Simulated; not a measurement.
# Ag: superlattices, part 3 of 4

The question, for Ag: the formation energy and gap of short-period superlattices.

DFT PBEsol, scalar-relativistic, plane waves, PAW. Earlier steps stand in the parts before.

## (11) The output, continued: superlattice of 4 and 5 planes along [1 1 1]

Output, continued:

```text
relax step   5: F+E_penalty+E_count = -92008.07407392 eV  Δ(F+E_penalty+E_count) = -6.707e-4 eV  max|allowed force component| = 1.869e-3 eV/Å  Δτ_max = 0.0037 Å  P = -0.006 GPa  Ω = 140.604 Å³  energy of the carried Pulay correction = +3.776e-4 eV  (6 SCF iters, dr2 threshold 8.45e-7 eV, accepted)
Initial wavefunctions: pseudopotential atomic-orbital guess (no wavefunctions were taken with the density)
iter 1 solved again at ethr=1.69e-8 eV; its pass at ethr=3.10e-3 eV (dr2=2.81e-5 eV) is discarded
SCF iter   1: F=—  HF=-92008.073643 eV  |F-HF|=—  |Δ(HF+E_count)|=         —  Δρ=4.54e-5  dr2=1.21e-6  ethr=1.69e-8  ⟨swp⟩=4.1  Hψ=22168  notcnv=0
preconditioner: auto → Kerker (q_TF=auto, 2.805 Å⁻¹)  [metal: Δε(μ)=0.030 eV  Ē_g=10.137 eV  σ=0.100 eV  W_gap=0.17  n_scr=60 (ndim 8)  ℏωp=30.4 eV  f_vac=0.000  D(μ)=10.21/eV (n_scr^D=126)]
SCF iter   2: F=—  HF=-92008.073644 eV  |F-HF|=—  |Δ(HF+E_count)|=   1.36e-6  Δρ=2.27e-5  dr2=4.79e-7  ethr=7.28e-10  ⟨swp⟩=1.1  Hψ=3872  notcnv=0
SCF iter   3: F=—  HF=-92008.073644 eV  |F-HF|=—  |Δ(HF+E_count)|=   1.12e-7  Δρ=3.60e-6  dr2=1.40e-7  ethr=2.88e-10  ⟨swp⟩=1.0  Hψ=3800  notcnv=0
SCF iter   4: F=—  HF=-92008.073644 eV  |F-HF|=—  |Δ(HF+E_count)|=   1.61e-8  Δρ=1.86e-6  dr2=3.68e-8  ethr=8.44e-11  ⟨swp⟩=1.0  Hψ=3800  notcnv=0
SCF iter   5: F=—  HF=-92008.073644 eV  |F-HF|=—  |Δ(HF+E_count)|=   2.20e-9  Δρ=4.32e-7  dr2=3.80e-9  ethr=2.22e-11  ⟨swp⟩=1.0  Hψ=3800  notcnv=0
SCF iter   6: F=—  HF=-92008.073644 eV  |F-HF|=—  |Δ(HF+E_count)|=  1.75e-10  Δρ=1.87e-7  dr2=5.98e-10  ethr=2.29e-12  ⟨swp⟩=1.0  Hψ=3800  notcnv=0
SCF iter   7: F=-92008.073644 eV  HF=-92008.073644 eV  |F-HF|=2.91e-11  |Δ(HF+E_count)|=  2.91e-11  Δρ=4.80e-8  dr2=1.41e-11  ethr=1.00e-12  ⟨swp⟩=2.6  Hψ=11275  notcnv=0
SCF 6 converged in 7 iterations: F = -92008.073644 eV  dr2 = 1.41e-11
relax step   6: F+E_penalty+E_count = -92008.07364434 eV  Δ(F+E_penalty+E_count) = +4.296e-4 eV  max|allowed force component| = 1.593e-3 eV/Å  Δτ_max = 0.0000 Å  P = -0.003 GPa  Ω = 140.604 Å³  stress off target by 1.01e-2 GPa  SCF on the basis re-selected at this cell (its energy is not comparable with the rows above)  (7 SCF iters)
basis re-selected at this cell: Δ(F+E_penalty+E_count) = +4.296e-4 eV, ΔP = +0.003 GPa vs the last step (what re-selecting the basis moved, of the pressure what is left beyond the Pulay correction that the steps carried, after the strain that the cell walked since its last selection, with what the two solves' SCF thresholds leave and, on support functions, any second-order correction that the steps lacked; it is no measure of the basis error at this ecutwfc). This SCF's stress stands 1.01e-2 GPa from its target on what of the cell is left free (relax.cell.stress_tol is 5.00e-2 GPa) and its largest allowed force component is 1.59e-3 eV/Å (relax.f_tol is 1.00e-2 eV/Å): within both
SCF converged after 7 iterations
Free energy (F): -92008.073644 eV
Harris-Foulkes:  -92008.073644 eV  (|F-HF|=2.91e-11)
Internal energy: -92008.022594 eV  (E = F + TS)
E sigma→0 (E₀):  -92008.048119 eV
Entropy (-TS):   -0.051051 eV (-5.672 meV/atom)
Fermi energy:    20.845223 eV
--- Per-component energies (eV) ---
  E_band       = -1540.079604
  E_kinetic    = 5300.252750
  E_local      = -15815.338242  (includes V_loc(G=0)·N_el)
  E_nonlocal   = 1344.480833
  E_hartree    = 6589.997039
  E_xc         = -2037.939379
  E_vxc        = -2451.579581  (∫ρ·V_xc dr)
  E_paw        = -61918.871531  (= ΣΔE_a)
  E_vpaw       = -3097.891595  (= ΣTr[D̂ρ^β])
  E_aug_tail   = 0.002098  (compensation charges beyond the density's cutoff)
  E_ewald      = -25473.332023
  E_core_change = 2.725862  (= ΣΔE_core)
  E_smearing   = -0.051051  (= −TS)
  E_closure    = -0.000000  (closes the sum)
  Σ components = -92008.073644   (vs F -92008.073644, Δ=0.00e0)
--- Forces (eV/Å), atoms counted from 1 ---
  atom   1  Ag    -0.00000000    -0.00000000     0.00159321
  atom   2  Ag     0.00000000     0.00000000    -0.00093152
  atom   3  Ag    -0.00000000    -0.00000000     0.00093152
  atom   4  Ag     0.00000000     0.00000000    -0.00159321
  atom   5  Pt     0.00000000     0.00000000    -0.00087612
  atom   6  Pt     0.00000000     0.00000000     0.00084281
  atom   7  Pt     0.00000000     0.00000000     0.00000000
  atom   8  Pt    -0.00000000    -0.00000000    -0.00084281
  atom   9  Pt    -0.00000000    -0.00000000     0.00087612
  max |Σ_I F_I| component: 8.96e-18 eV/Å
--- Stress (GPa, compression-positive) ---
       -0.010097       0.000000      -0.000000
        0.000000      -0.010097      -0.000000
       -0.000000      -0.000000       0.010083
  P = ⅓ Tr σ = -0.0034 GPa (-0.034 kbar)
--- Band table (eV; the first three rows and the last of 38) ---
  k-point 0: bands = ["-77.6864", "-77.6297", "-77.6270", "-77.4403", "-77.4403", "-71.2474", "-71.2393", "-71.0132", "-71.0132", "-34.7733", "-34.6945", "-34.6628", "-34.6628", "-34.6524", "-34.6524", "-34.5063", "-34.5028", "-34.4205", "-34.4205", "-34.4205", "-34.4205", "-32.0418", "-31.8639", "-31.7205", "-31.7029", "-31.7029", "-31.6457", "-31.6457", "-31.6340", "-31.6340", "-31.4987", "-31.4987", "-31.4986", "-31.4986", "-31.4980", "-31.4878", "10.9034", "11.6427", "12.3902", "13.0549", "13.2032", "13.5812", "13.8349", "14.0337", "14.1045", "15.5798", "15.8467", "15.8545", "15.8545", "15.9269", "15.9269", "16.1094", "16.1094", "16.1440", "16.1440", "16.4609", "16.9214", "16.9717", "16.9717", "17.0364", "17.0364", "17.0591", "17.1072", "17.1072", "17.1502", "17.1502", "17.3190", "17.3190", "17.3652", "17.3652", "17.5066", "17.5066", "17.5093", "17.5131", "17.8380", "17.8380", "17.8850", "17.8850", "19.2022", "19.2022", "19.2677", "19.2677", "19.5368", "19.6524", "19.6524", "19.7498", "20.2569", "20.2569", "20.7560", "20.7560", "25.3173", "26.8501", "29.7890", "30.0462", "33.8145", "34.0984", "35.2010", "35.7444", "35.8965", "36.4399"]
  k-point 1: bands = ["-77.6864", "-77.6297", "-77.6270", "-77.4403", "-77.4403", "-71.2474", "-71.2393", "-71.0132", "-71.0132", "-34.7733", "-34.6945", "-34.6628", "-34.6628", "-34.6524", "-34.6524", "-34.5063", "-34.5028", "-34.4205", "-34.4205", "-34.4205", "-34.4205", "-32.0418", "-31.8639", "-31.7204", "-31.7029", "-31.7029", "-31.6457", "-31.6457", "-31.6340", "-31.6340", "-31.4987", "-31.4987", "-31.4986", "-31.4986", "-31.4979", "-31.4878", "10.9046", "11.6301", "12.4871", "12.8104", "13.4410", "13.5240", "13.8183", "14.0353", "14.1015", "15.5799", "15.8545", "15.8545", "15.8611", "15.9269", "15.9269", "16.1096", "16.1096", "16.1438", "16.1438", "16.5033", "16.9154", "16.9444", "16.9825", "16.9825", "17.0050", "17.0050", "17.1209", "17.1209", "17.1333", "17.2189", "17.2189", "17.2343", "17.2343", "17.3668", "17.3668", "17.5337", "17.5337", "17.8308", "17.8308", "17.8863", "17.8863", "18.5311", "18.5319", "19.2022", "19.2022", "19.2675", "19.2675", "19.6530", "19.6530", "20.2085", "20.2564", "20.2564", "20.7561", "20.7561", "25.0599", "27.7695", "28.1949", "31.9129", "32.0304", "35.1984", "35.5408", "35.6061", "35.9129", "36.0252"]
  k-point 2: bands = ["-77.6849", "-77.6283", "-77.6258", "-77.4390", "-77.4389", "-71.2460", "-71.2381", "-71.0119", "-71.0119", "-34.7704", "-34.6958", "-34.6735", "-34.6662", "-34.6653", "-34.6554", "-34.5048", "-34.5018", "-34.4332", "-34.4332", "-34.4237", "-34.4237", "-32.0342", "-31.8636", "-31.7300", "-31.7204", "-31.7096", "-31.6629", "-31.6577", "-31.6516", "-31.6389", "-31.5214", "-31.5214", "-31.5042", "-31.5041", "-31.4949", "-31.4867", "11.1450", "11.8753", "12.6125", "13.2673", "13.4253", "13.8024", "14.0334", "14.1866", "14.2737", "15.5779", "15.6976", "15.7770", "15.9456", "15.9710", "16.0280", "16.0292", "16.0602", "16.2181", "16.2553", "16.3261", "16.6987", "16.7794", "16.8318", "16.9198", "16.9270", "16.9754", "16.9816", "17.0537", "17.2008", "17.2432", "17.2557", "17.2903", "17.3343", "17.3694", "17.5155", "17.5397", "17.5752", "17.6282", "17.7768", "17.9376", "17.9474", "18.0696", "18.8829", "18.9843", "18.9916", "19.3442", "19.3468", "19.5180", "19.6774", "20.0544", "20.2717", "20.7765", "21.0489", "21.7658", "25.4436", "26.8493", "29.9042", "30.1386", "33.9947", "34.2526", "35.5426", "36.0947", "36.1250", "36.5920"]
  k-point 37: bands = ["-77.6608", "-77.6063", "-77.6063", "-77.4175", "-77.4175", "-71.2215", "-71.2215", "-70.9915", "-70.9915", "-34.8032", "-34.7964", "-34.7964", "-34.7824", "-34.6972", "-34.6972", "-34.5542", "-34.5542", "-34.5504", "-34.5504", "-34.4849", "-34.4847", "-31.9735", "-31.9735", "-31.9659", "-31.8909", "-31.8823", "-31.8823", "-31.8009", "-31.8009", "-31.7729", "-31.7324", "-31.7249", "-31.6828", "-31.6828", "-31.4792", "-31.4792", "14.9442", "14.9472", "14.9472", "15.0987", "15.0987", "15.1348", "15.3264", "15.3264", "15.3608", "15.4012", "15.4591", "15.4591", "15.6177", "15.6177", "15.7666", "15.8498", "15.8498", "15.9770", "15.9972", "15.9972", "16.4539", "16.4786", "16.5359", "16.5359", "16.8068", "16.8803", "16.8803", "16.9989", "17.0656", "17.0656", "17.5886", "17.5886", "18.1734", "18.1734", "18.3186", "18.3609", "18.8920", "18.8920", "18.9973", "19.1517", "20.1486", "20.1486", "20.5280", "20.5707", "20.5707", "24.5821", "24.5821", "24.6089", "25.0220", "25.0220", "25.3510", "25.7880", "25.7880", "25.9008", "25.9008", "26.1268", "26.4842", "27.3797", "27.3797", "27.7958", "28.1109", "28.1109", "28.5324", "30.0086"]
--- Relaxed structure (5 steps of the walk, 4 accepted, 1 SCFs on fresh bases) ---
  F+E_penalty+E_count = -92008.07364434 eV   max|allowed force component| = 1.593e-3 eV/Å   (the final SCF, on the basis selected at the relaxed cell)
  cell:  # Å, volume = 140.6044 Å³
    - [2.7881972418029797, -2.8609120568245413e-11, 4.414093980316954e-19]
    - [-1.3940986208767137, 2.4146496421773884, -3.310570485241e-19]
    - [3.243683378499506e-18, -9.363707359101512e-19, 20.884364177821094]
  atoms:
    - { symbol: Ag, position: [-4.103949712737151e-18, 1.6415798851006925e-18, -0.005227653539776027] }
    - { symbol: Ag, position: [0.33333333333333337, 0.6666666666666666, 0.10887752092479416] }
    - { symbol: Ag, position: [0.6666666666666666, 0.3333333333333333, 0.2244558124085392] }
    - { symbol: Ag, position: [1.0, -1.6415798866070453e-18, 0.33856098687310937] }
    - { symbol: Pt, position: [0.33333333333333337, 0.6666666666666666, 0.45022207732747566] }
    - { symbol: Pt, position: [0.6666666666666666, 0.3333333333333333, 0.5590289687006268] }
    - { symbol: Pt, position: [1.0, 9.518952083557662e-29, 0.6666666666666669] }
    - { symbol: Pt, position: [0.33333333333333337, 0.6666666666666666, 0.7743043646327065] }
    - { symbol: Pt, position: [0.6666666666666666, 0.3333333333333333, 0.8831112560058577] }
--- Löwdin populations: 9 sites ---
  site symbol       q [e]
     0     Ag     18.7639
     1     Ag     18.8521
     2     Ag     18.8521
     3     Ag     18.7639
     4     Pt     17.9624
     5     Pt     17.8485
     6     Pt     17.8372
     7     Pt     17.8485
     8     Pt     17.9624
  spilling = 0.007886 (of n_electrons = 166.000000)
```

Run time: 4 min. Hardware: 2 threads of Intel Xeon at 2.50GHz (Skylake/Cascade Lake), shared host; peak memory 0.75 GiB.

Step by step:

```csv
step,energy from step 1 (eV/cell),largest force component (eV/Å),pressure (GPa),volume (Å³)
1,0.0000,0.3816,-2.92,141.71
2x,0.0430,0.5071,8.15,136.38
3,-0.0984,0.1013,-0.81,140.87
4,-0.1050,0.0507,0.37,140.35
5,-0.1057,0.0019,-0.01,140.60
6,-0.1053,0.0016,0.00,140.60
```

Step 1 is the start. Step 6 repeats the geometry before on a plane-wave basis chosen anew for that cell, so the energy can jump there without any move; the table keeps such jumps. 1 step was tried and not accepted (marked x).

| input's cell | before | after | change |
| --- | --- | --- | --- |
| a (Å) | 2.813 | 2.788 | -0.9 % |
| b (Å) | 2.813 | 2.788 | -0.9 % |
| c (Å) | 20.674 | 20.884 | +1.0 % |
| volume (Å³/atom) | 15.75 | 15.62 | -0.8 % |

The largest move, 0.12 Å, apart from the change of the cell, is shared by several atoms, Pt9 among them.

By site:

```csv
atom,Löwdin electrons
Ag1,18.76
Ag2,18.85
Ag3,18.85
Ag4,18.76
Pt5,17.96
Pt6,17.85
Pt7,17.84
Pt8,17.85
Pt9,17.96
```

The Löwdin counts miss 1.31 of the 166 electrons, which the atomic orbitals do not span, so they are no charges.

Read-outs of the relaxation:

* formation energy (meV/atom): 3.7
* volume (Å³/atom): 15.62
* gap on the mesh (eV): 0

## (12) Building the 1/2 superlattice along [110]

It is made as the one before and holds 1 Ag, 2 Pt.

The cell holds 1 Ag, 2 Pt: a = 2.803 Å, b = 3.964 Å, c = 4.854 Å, α = 114.09°, β = 106.78°, γ = 90.00°.

## (13) The relaxation run

input.yaml reads:

```yaml
crystal:
  lattice:
    - [2.8026732849, 0.0, 0.0]
    - [0.0, 3.9635785704, 0.0]
    - [-1.4013366424, -1.9817892852, 4.2040099273]
  atoms:
    - { symbol: Ag, position: [0.0, 0.0, 0.0] }
    - { symbol: Pt, position: [0.6666666667, 0.6666666667, 0.3333333333] }
    - { symbol: Pt, position: [0.3333333333, 0.3333333333, 0.6666666667] }
basis:
  ecutwfc: 420
kpoints:
  mp_grid: { grid: [14, 14, 14] }
hamiltonian:
  xc: pbesol
scf:
  occupations: { method: gaussian, width: 0.1 }
output:
  forces: true
  stress: true
  eigenvalues: true
  populations: true
relax:
  adjacent_minimum: "off"
  f_tol: 0.01
  max_steps: 45
  cell: { stress_tol: 0.05 }
```

Started as:

```console
$ dft run input.yaml --threads 2 --pin off --max-ram 5120MiB --backend cpu --events-out ev --progress --plain --runs-dir out
```

Standard output (excerpt; [...] marks lines left out):

```text
Warning: RAYON_NUM_THREADS=2 ignored (pool sized by the plan → 2); use --threads N
[...]
[... 4 set-up lines as earlier in the session ...]
[...]
Crystal: 3 atoms, lattice volume = 46.701 Å³
[...]
relax step   4: F+E_penalty+E_count = -32289.68452365 eV  Δ(F+E_penalty+E_count) = -2.475e-3 eV  max|allowed force component| = 1.726e-3 eV/Å  Δτ_max = 0.0071 Å  P = -0.116 GPa  Ω = 46.416 Å³  energy of the carried Pulay correction = +9.999e-5 eV  (6 SCF iters, dr2 threshold 3.00e-7 eV, accepted)
[...]
SCF iter   2: F=—  HF=-32289.684590 eV  |F-HF|=—  |Δ(HF+E_count)|=   2.83e-6  Δρ=6.51e-5  dr2=9.56e-7  ethr=6.65e-9  ⟨swp⟩=1.0  Hψ=14124  notcnv=0
[...]
```

(Continued in part 4 of 4.)
